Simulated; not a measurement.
# C₄H₄F₄: trial inputs and their diagnosis

3 inputs were typed for C₄H₄F₄. Each is run as it stands; the log then has to tell whether the result can be used.

The runs use an electronic-structure code, Gaussian basis; the settings change from run to run.

## Step 1: The geometry

The geometry comes from an earlier relaxation with PBE0-D4 in a triple-zeta def2 set; it is a stationary point, not always the lowest conformer.

SMILES `FC(F)/C=C\C(F)F`, 12 atoms, charge 0, spin multiplicity 1.

Atoms are counted from 1 here; the program's logs count them from 0.

Bond lengths: F1–C2 1.356 Å, C2–F3 1.360 Å, C2–C4 1.498 Å, C2–H9 1.094 Å, C4–C5 1.324 Å, C4–H10 1.084 Å, C5–C6 1.498 Å, C5–H11 1.084 Å, C6–F7 1.360 Å, C6–F8 1.356 Å, C6–H12 1.094 Å. Angles: F1–C2–F3 107.4°, F1–C2–C4 109.2°, F1–C2–H9 108.0°, F3–C2–C4 110.8°, F3–C2–H9 107.6°, C4–C2–H9 113.7°, C2–C4–C5 125.2°, C2–C4–H10 114.7°, C5–C4–H10 120.1°, C4–C5–C6 125.2°, C4–C5–H11 120.1°, C6–C5–H11 114.7°, C5–C6–F7 110.8°, C5–C6–F8 109.2°, C5–C6–H12 113.7°, F7–C6–F8 107.4°, F7–C6–H12 107.6°, F8–C6–H12 108.0°.

## Step 2: Input 1

The input, in.yaml:

```yaml
crystal:
  periodic: [false, false, false]
  atoms:
    - {symbol: F, position_ang: [2.419917, 0.870134, 1.313662]}
    - {symbol: C, position_ang: [0.988965, 0.811831, 0.691753]}
    - {symbol: F, position_ang: [0.318270, 0.526620, 1.883268]}
    - {symbol: C, position_ang: [1.174922, -0.241976, -0.215729]}
    - {symbol: C, position_ang: [-0.054972, -0.720649, -0.925599]}
    - {symbol: C, position_ang: [-1.469480, -0.447919, -0.472889]}
    - {symbol: F, position_ang: [-1.684596, 0.880078, -0.305879]}
    - {symbol: F, position_ang: [-2.267132, -0.889348, -1.268419]}
    - {symbol: H, position_ang: [0.834713, 1.858514, 0.544281]}
    - {symbol: H, position_ang: [2.029733, -0.547357, -0.336226]}
    - {symbol: H, position_ang: [0.114651, -1.486166, -1.447835]}
    - {symbol: H, position_ang: [-1.571787, -0.466365, 0.600919]}
basis:
  gaussian: {orbitals: cc-pVTZ-DK}
magnetization: {spin_polarized: true, initial_magnetization: 0}
hamiltonian: {xc: {name: revPBE}}
relax: {f_tol: 0.0001, max_steps: 1}
```

Run with:

```console
$ dft run in.yaml --threads 4 --pin off --events-out ev --progress --plain --max-ram 11315MiB
```

The log of the run:

```text
Functional definition: revPBE
  name "revPBE"
  cite "Zhang & Yang, Phys. Rev. Lett. 80, 890 (1998) doi:10.1103/PhysRevLett.80.890"
  cite "Perdew, Burke & Ernzerhof, Phys. Rev. Lett. 77, 3865 (1996) doi:10.1103/PhysRevLett.77.3865"
  parameter kappa = 1.245
  parameter beta = 0.06672455060314922
  exchange = pbe_x(kappa = kappa, mu = beta*pi^2/3)
  correlation = pbe_c(beta = beta)
1484 factors; their error is unknown
mean field evaluation 1: about -15081.3157 eV, gradient 4.1e1 eV
mean field evaluation 2: about -15078.6656 eV, gradient 4.7e1 eV
mean field evaluation 4: about -15087.5514 eV, gradient 7.0e0 eV
mean field evaluation 8: about -15087.7982 eV, gradient 3.4e-1 eV
mean field evaluation 16: about -15087.7326 eV, gradient 8.4e-4 eV
mean field -15087.73263189 eV, -554.4639473896 hartree, gradient 2.5e-5 eV, S^2 0.000000; 1 other end points of the search recorded, 0 dependent functions left out
the calculation of the forces begins
reference -15087.73267024 eV, -554.4639487988 hartree; 32, 32 occupied and 264, 264 virtual orbitals, 1484 factors
relax step   1: F+E_penalty+E_count = -15087.73263189 eV  Δ(F+E_penalty+E_count) = +0.000e0 eV  max|allowed force component| = 1.471e1 eV/Å  Δτ_max = 0.0000 Å  (45 SCF iters, accepted)
Error: geometry relaxation did not converge after 1 steps: max|allowed force component| = 1.47e1 eV/Å (threshold 1.0e-4). Raise `relax.max_steps` over both its present limit and 1, loosen `relax.f_tol`, or start from a geometry closer to equilibrium. Where this run's directory can be resumed (`checkpoint.write`), a resume goes on for up to `relax.max_steps` more
```

Run time: 6.5 s. Hardware: 4 threads of Arm Neoverse V2, shared host; peak memory 0.53 GiB.

Diagnosis: The run did not converge. The relaxation is allowed too few steps for its threshold. The start was also shaken off the relaxed geometry, so there is far to go. Cure: raise relax.max_steps.

## Step 3: Input 2

The input, in.yaml:

```yaml
crystal:
  periodic: [false, false, false]
  atoms:
    - {symbol: F, position_ang: [2.331280, 0.914686, 1.299882]}
    - {symbol: C, position_ang: [1.065628, 0.824387, 0.820704]}
    - {symbol: F, position_ang: [0.260163, 0.485993, 1.863519]}
    - {symbol: C, position_ang: [1.018703, -0.221667, -0.250218]}
    - {symbol: C, position_ang: [-0.085988, -0.749780, -0.753416]}
    - {symbol: C, position_ang: [-1.480484, -0.386039, -0.345322]}
    - {symbol: F, position_ang: [-1.644146, 0.964499, -0.333113]}
    - {symbol: F, position_ang: [-2.355362, -0.891372, -1.250218]}
    - {symbol: H, position_ang: [0.761990, 1.817748, 0.477517]}
    - {symbol: H, position_ang: [1.988440, -0.537672, -0.618467]}
    - {symbol: H, position_ang: [-0.022311, -1.514205, -1.519877]}
    - {symbol: H, position_ang: [-1.760913, -0.761777, 0.643007]}
basis:
  gaussian: {orbitals: def2-SVP}
magnetization: {spin_polarized: true, initial_magnetization: 1}
hamiltonian: {xc: {name: r2SCAN50}, dispersion: d4, pseudopotentials: {relativity: none}}
```

Same command.

The log of the run:

```text
Error: a molecule whose nuclei and cores have a total charge of 64 cannot have a net charge of 0 together with 1 unpaired electrons
```

Run time: 0.05 s. Hardware: 4 threads of Arm Neoverse V2, shared host.

**Diagnosis.** Refused before any calculation. The number of unpaired electrons doesn't fit the electron count. Fix: make charge and initial_magnetization agree: an even electron count takes an even number of unpaired electrons.

## Step 4: Input 3

The input, in.yaml:

```yaml
crystal:
  periodic: [false, false, false]
  atoms:
    - {symbol: F, position_ang: [2.331280, 0.914686, 1.299882]}
    - {symbol: C, position_ang: [1.065628, 0.824387, 0.820704]}
    - {symbol: F, position_ang: [0.260163, 0.485993, 1.863519]}
    - {symbol: C, position_ang: [1.018703, -0.221667, -0.250218]}
    - {symbol: C, position_ang: [-0.085988, -0.749780, -0.753416]}
    - {symbol: C, position_ang: [-1.480484, -0.386039, -0.345322]}
    - {symbol: F, position_ang: [-1.644146, 0.964499, -0.333113]}
    - {symbol: F, position_ang: [-2.355362, -0.891372, -1.250218]}
    - {symbol: H, position_ang: [0.761990, 1.817748, 0.477517]}
    - {symbol: H, position_ang: [1.988440, -0.537672, -0.618467]}
    - {symbol: H, position_ang: [-0.022311, -1.514205, -1.519877]}
    - {symbol: H, position_ang: [-1.760913, -0.761777, 0.643007]}
basis:
  gaussian: {orbitals: 6-31G}
hamiltonian: {xc: {name: HF}}
correlation: {method: mp2, frozen_orbitals: {F: 0}}
output: {forces: true}
```

Same command.

The log of the run:

```text
Functional definition: HF
  name "HF"
  cite "Fock, Z. Phys. 61, 126 (1930) doi:10.1007/BF01340294"
  parent pbe
  exchange = exact_x
  correlation = 0
Error: "frozen_orbitals" has no count for C
```

Wall time 0.05 s (4 threads of Arm Neoverse V2, shared host).

**Diagnosis.** The program refused the input. Frozen orbitals are typed for one element alone, and the program wants a count for each. Fix: leave frozen_orbitals out, or give every element a count that its core really has.

## Step 5: Summary

| input | level | ended | cause | time |
| --- | --- | --- | --- | --- |
| 1 | revPBE/cc-pVTZ-DK | not converged | the relaxation is allowed too few steps for its threshold | 6.5 s |
| 2 | r2SCAN50/def2-SVP | refused | the number of unpaired electrons doesn't fit the electron count | 0.05 s |
| 3 | MP2/6-31G | refused | frozen orbitals are typed for one element alone, and the program wants a count for each | 0.05 s |

**Reading.** 1 not converged, 2 refused. A refusal costs next to no computing time.
